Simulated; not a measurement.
**BaTiO3: magnetic states**

Aim, for BaTiO3: find which magnetic order is lowest.

Method: DFT PBE, scalar-relativistic, plane waves, PAW for the base; runs at other levels say so in their headings and inputs.

1 further run of the same task is left out (set aside as unsound or not needed).

## 1. The starting structure

Symmetry: Amm2, No. 38, orthorhombic system. Conventional cell: a = 3.984 Å, b = 5.674 Å, c = 5.692 Å, α = 90.00°, β = 90.00°, γ = 90.00°. Ba (site symmetry mm2) has 12 O at 2.80 to 2.89 Å as nearest neighbours. Ti (site symmetry mm2) is surrounded by 6 O at 1.95 to 2.07 Å. O (site symmetry mm2) is surrounded by 2 Ti at 1.99 Å and 4 Ba at 2.80 to 2.89 Å. Around O (site symmetry m) lie 2 Ti at 1.95 to 2.07 Å and 4 Ba at 2.82 to 2.84 Å.

Coordinates:

```cif
data_structure
_symmetry_space_group_name_H-M 'P 1'
_symmetry_Int_Tables_number 1
_cell_length_a 3.9841
_cell_length_b 4.0184
_cell_length_c 4.0184
_cell_angle_alpha 89.824
_cell_angle_beta 90.000
_cell_angle_gamma 90.000
_cell_volume 64.33
loop_
_atom_site_label
_atom_site_type_symbol
_atom_site_fract_x
_atom_site_fract_y
_atom_site_fract_z
_atom_site_occupancy
Ba1 Ba 0.00000 0.00000 0.00000 1
Ti1 Ti 0.50000 0.50790 0.50790 1
O1 O 0.00000 0.49210 0.49210 1
O2 O 0.50000 0.50251 0.99371 1
O3 O 0.50000 0.99371 0.50251 1
```

Source of the structure: the Crystallography Open Database. It is taken as it stands there.

## 2. The base run, which the others are set against

Input file input.yaml:

```yaml
crystal:
  lattice:
    - [3.9841, 0.0, 0.0]
    - [0.0, 2.83705, 2.8458]
    - [0.0, -2.83705, 2.8458]
  atoms:
    - { symbol: Ba, position: [0.0, 0.0, 0.0] }
    - { symbol: Ti, position: [0.5, 0.5079, 0.5079] }
    - { symbol: O, position: [0.0, 0.4921, 0.4921] }
    - { symbol: O, position: [0.5, 0.50251, 0.99371] }
    - { symbol: O, position: [0.5, 0.99371, 0.50251] }
basis:
  ecutwfc: 420
kpoints:
  mp_grid: { grid: [8, 8, 8] }
hamiltonian:
  xc: pbe
scf:
  occupations: { method: gaussian, width: 0.02 }
output:
  forces: true
  stress: true
  eigenvalues: true
  populations: true
```

It was run beforehand and gave: -2031.9135 eV/atom at zero smearing, pressure 1.92 GPa, largest force 0.201 eV/Å, gap on the mesh 1.86 eV, in 6 SCF cycles and 13 s.

## 3. Magnetic start: large parallel starting moments

Changes to input.yaml since step 2:

```diff
@@ -7,3 +7,3 @@
     - { symbol: Ba, position: [0.0, 0.0, 0.0] }
-    - { symbol: Ti, position: [0.5, 0.5079, 0.5079] }
+    - { symbol: Ti, position: [0.5, 0.5079, 0.5079], spin: 2.5 }
     - { symbol: O, position: [0.0, 0.4921, 0.4921] }
@@ -24 +24,3 @@
   populations: true
+magnetization:
+  spin_polarized: true
```

Run with:

```console
dft run input.yaml --threads 1 --pin off --max-ram 2560MiB --backend cpu --events-out ev --progress --plain --runs-dir out
```

The program printed, cut to the lines that bear on the results:

```text
Warning: where an SCF of this run starts from atoms to list the orders of its open shells, Ti (site 1, from 0) starts with 2.00 μB on its 3d shell, in the place of the 2.50 μB that the deck gives it: its open shells can hold no more by Hund's first rule. To start from spheres of the given [...]
Warning: RAYON_NUM_THREADS=1 ignored (pool sized by the plan → 1); use --threads N
[...]
Pseudopotentials: kind: paw
Pseudopotential: Ba, paw, valence charge 10, recommended cutoff 420 eV (normal), Ba.paw
Pseudopotential: Ti, paw, valence charge 12, recommended cutoff 420 eV (normal), Ti.paw
Pseudopotential: O, paw, valence charge 6, recommended cutoff 420 eV (normal), O.paw
Functional definition: PBE
[...]
Crystal: 5 atoms, lattice volume = 64.333 Å³
Basis set: ecut = 420 eV, 1249 PW (Γ), exchange–correlation on 54×54×54 points (8 copies of the dense FFT grid, shifted against one another)
Bands: 27, of which v1, the nominal top of the filled ones, is band 20 counted from 1 (19 counted from 0)
Symmetry: 4 space group operations
Space group: Amm2 (ITA 38), of the structure as read, at distance tolerance 4.0e-5 Å
Magnetic group: BNS 38.187 (UNI 285), of the structure as read, at distance tolerance 4.0e-5 Å
k-points: 105 of 512 (time reversal used)
[...]
Starting moments: Σ|m| = 2.5 μB on 1 of 5 sites
[...]
SCF iter   1: F=—  HF=-10160.900539 eV  |F-HF|=—  |Δ(HF+E_count)|=         —  Δρ=7.14e-2 (↑7.14e-2 ↓4.75e-2)  dr2=1.97e0  dr2_m=1.79e0  M=0.000 μB ∫|m|=0.179 μB  β_m=0.30  ethr=3.10e-3  ⟨swp⟩=8.3  Hψ=31368  notcnv=0
[...]
spin=Collinear: Resta preconditioning applied to the charge; magnetization (m = ρ↑ − ρ↓) channel mixes plain (no charge-response kernel on spin).
[...]
SCF iter  11: F=-10159.567610 eV  HF=-10159.567610 eV  |F-HF|=4.55e-10  |Δ(HF+E_count)|=   1.26e-8  Δρ=5.41e-7 (↑5.41e-7 ↓5.21e-7)  dr2=6.67e-10  dr2_m=5.95e-12  M=0.000 μB ∫|m|=0.000 μB  ethr=4.58e-11  ⟨swp⟩=10.0  Hψ=29727  notcnv=0
[...]
WARN: the starting moments were not kept: the SCF closed with an absolute magnetisation of 2.4e-6 μB, where they sum to 2.5 μB in size (1 site). That is at most 0.1 of that sum. Measured as dr2_m measures the in/out step, that magnetisation stands 9.3e-13 eV from none, at or under the [...]
SCF converged after 11 iterations
Magnetization: 0.0000 μB (20.0000 up, 20.0000 down)
Absolute magnetization: 0.0000 μB (∫|ρ↑−ρ↓|, with the PAW one-centre terms)
Spin contamination: 0.0000 ħ² per cell (⟨S²⟩ above its minimum at these occupations)
Per-site moments (μB) at R_I (Å): [(1.583943374825313e-8, 1.1553449985), (6.347929259912952e-7, 0.8052931492784361), (-3.156569648870802e-7, 0.8225574902691973), (-3.079314538311287e-7, 0.8052931492784361), (-3.079314537441117e-7, 0.8052931492784361)]
Free energy (F): -10159.567610 eV
[...]
E sigma→0 (E₀):  -10159.567610 eV
Fermi energy:    11.186825 eV
[...]
--- Forces (eV/Å), atoms counted from 1 ---
  atom   1  Ba    -0.00000000     0.00000000     0.08852951
  atom   2  Ti    -0.00000000     0.00000000     0.20111875
  atom   3  O     -0.00000000     0.00000000     0.09003027
  atom   4  O     -0.00000000     0.01257601    -0.18983878
  atom   5  O     -0.00000000    -0.01257601    -0.18983878
[...]
--- Stress (GPa, compression-positive) ---
        2.600602       0.000000       0.000000
        0.000000       1.935058      -0.000000
        0.000000      -0.000000       1.229178
  P = ⅓ Tr σ = 1.9216 GPa (19.216 kbar)
--- Band table (eV; the first three rows and the last of 210) ---
[... band rows left out ...]
[...]
--- Löwdin populations: 5 sites ---
  site symbol       q [e]    m [muB]
     0     Ba      8.2274    -0.0000
     1     Ti     10.7839     0.0000
     2      O      6.8728    -0.0000
     3      O      6.8797    -0.0000
     4      O      6.8797    -0.0000
  spilling = 0.008914 (of n_electrons = 40.000000)
```

Wall time 39 s (1 thread of Intel Xeon Platinum 8488C (Sapphire Rapids), shared host); peak memory 0.66 GiB.

Result: -2031.9135 eV/atom at zero smearing, pressure 1.92 GPa, largest force 0.201 eV/Å and a gap of 1.86 eV on the mesh. The moments have vanished. The log warns that the starting moments were lost.

## 4. Start: antiferromagnetic, doubled cell, propagation vector (0, 0, 1/2)

Input file input.yaml:

```yaml
crystal:
  lattice:
    - [3.9841, 0.0, 0.0]
    - [0.0, 2.83705, 2.8458]
    - [0.0, -5.6741, 5.6916]
  atoms:
    - { symbol: Ba, position: [0.0, 0.0, 0.0] }
    - { symbol: Ti, position: [0.5, 0.5079, 0.25395], spin: 1.0 }
    - { symbol: O, position: [0.0, 0.4921, 0.24605] }
    - { symbol: O, position: [0.5, 0.50251, 0.496855] }
    - { symbol: O, position: [0.5, 0.99371, 0.251255] }
    - { symbol: Ba, position: [0.0, 0.0, 0.5] }
    - { symbol: Ti, position: [0.5, 0.5079, 0.75395], spin: -1.0 }
    - { symbol: O, position: [0.0, 0.4921, 0.74605] }
    - { symbol: O, position: [0.5, 0.50251, 0.996855] }
    - { symbol: O, position: [0.5, 0.99371, 0.751255] }
basis:
  ecutwfc: 420
kpoints:
  mp_grid: { grid: [8, 8, 4] }
hamiltonian:
  xc: pbe
scf:
  occupations: { method: gaussian, width: 0.02 }
output:
  forces: true
  stress: true
  eigenvalues: true
  populations: true
magnetization:
  spin_polarized: true
```

Run with:

```console
dft run input.yaml --threads 1 --pin off --max-ram 2560MiB --backend cpu --events-out ev --progress --plain --runs-dir out
```

The program printed, cut to the lines that bear on the results:

```text
Warning: RAYON_NUM_THREADS=1 ignored (pool sized by the plan → 1); use --threads N
[...]
Pseudopotentials: kind: paw
Pseudopotential: Ba, paw, valence charge 10, recommended cutoff 420 eV (normal), Ba.paw
Pseudopotential: Ti, paw, valence charge 12, recommended cutoff 420 eV (normal), Ti.paw
Pseudopotential: O, paw, valence charge 6, recommended cutoff 420 eV (normal), O.paw
Functional definition: PBE
[...]
Crystal: 10 atoms, lattice volume = 128.665 Å³
Basis set: ecut = 420 eV, 2487 PW (Γ), exchange–correlation on 54×54×108 points (8 copies of the dense FFT grid, shifted against one another)
Bands: 51, of which v1, the nominal top of the filled ones, is band 40 counted from 1 (39 counted from 0)
Symmetry: 2 space group operations
Space group: Pm (ITA 6), of the structure as read, at distance tolerance 5.0e-5 Å
Magnetic group: BNS 6.21 (UNI 28), of the structure as read, at distance tolerance 5.0e-5 Å
k-points: 90 of 256 (time reversal used)
[...]
Starting moments: Σ|m| = 2 μB on 2 of 10 sites
[...]
WARN: the starting moments were not kept: the SCF closed with an absolute magnetisation of 1.4e-6 μB, where they sum to 2 μB in size (2 sites). That is at most 0.1 of that sum. Measured as dr2_m measures the in/out step, that magnetisation stands 2.5e-13 eV from none, at or under the [...]
  atom   1  Ba     0.00000000    -0.00000002     0.08853037
  atom   2  Ti     0.00000000     0.00000014     0.20111668
  atom   3  O      0.00000000    -0.00000002     0.09003068
  atom   4  O     -0.00000000     0.01257240    -0.18983480
  atom   5  O     -0.00000000    -0.01257291    -0.18983511
  atom   6  Ba     0.00000000    -0.00000002     0.08853037
  atom   7  Ti     0.00000000     0.00000014     0.20111668
  atom   8  O      0.00000000    -0.00000002     0.09003068
[...]
--- Stress (GPa, compression-positive) ---
        2.600611       0.000000       0.000000
        0.000000       1.935063      -0.000006
        0.000000      -0.000006       1.229181
  P = ⅓ Tr σ = 1.9216 GPa (19.216 kbar)
--- Band table (eV; the first three rows and the last of 180) ---
[...]
--- Löwdin populations: 10 sites ---
  site symbol       q [e]    m [muB]
     0     Ba      8.2274     0.0000
     1     Ti     10.7839    -0.0000
     2      O      6.8728     0.0000
     3      O      6.8797     0.0000
     4      O      6.8797     0.0000
     5     Ba      8.2274    -0.0000
     6     Ti     10.7839     0.0000
     7      O      6.8728    -0.0000
     8      O      6.8797    -0.0000
     9      O      6.8797    -0.0000
  spilling = 0.008914 (of n_electrons = 80.000000)
```

Run time: 3 min. Hardware: 1 thread of Intel Xeon Platinum 8488C (Sapphire Rapids), shared host; peak memory 1.3 GiB.

Result: -2031.9135 eV/atom at zero smearing, pressure 1.92 GPa, largest force 0.201 eV/Å and a gap of 1.86 eV on the mesh. The moments have vanished. The log warns that the starting moments were lost.

## 5. Which state is lowest

All runs keep the base geometry. A propagation vector, in units of the reciprocal vectors, doubles the cell. Energies are extrapolated to zero smearing. The moments by site are integrated in spheres around the atoms, sized by the neighbour distance.

```
                                                          start                    ends  energy above the lowest (meV/atom)  site moments (μB)  gap on the mesh (eV)  pressure (GPa)  CPU time
                                                        no spin  non-magnetic (imposed)                                0.00               none                  1.86             1.9      13 s
                                large parallel starting moments            non-magnetic                                0.00     none over 0.05                  1.86             1.9      39 s
antiferromagnetic, doubled cell, propagation vector (0, 0, 1/2)            non-magnetic                                0.00     none over 0.05                  1.86             1.9     3 min
```

[end of part 1 of 2]
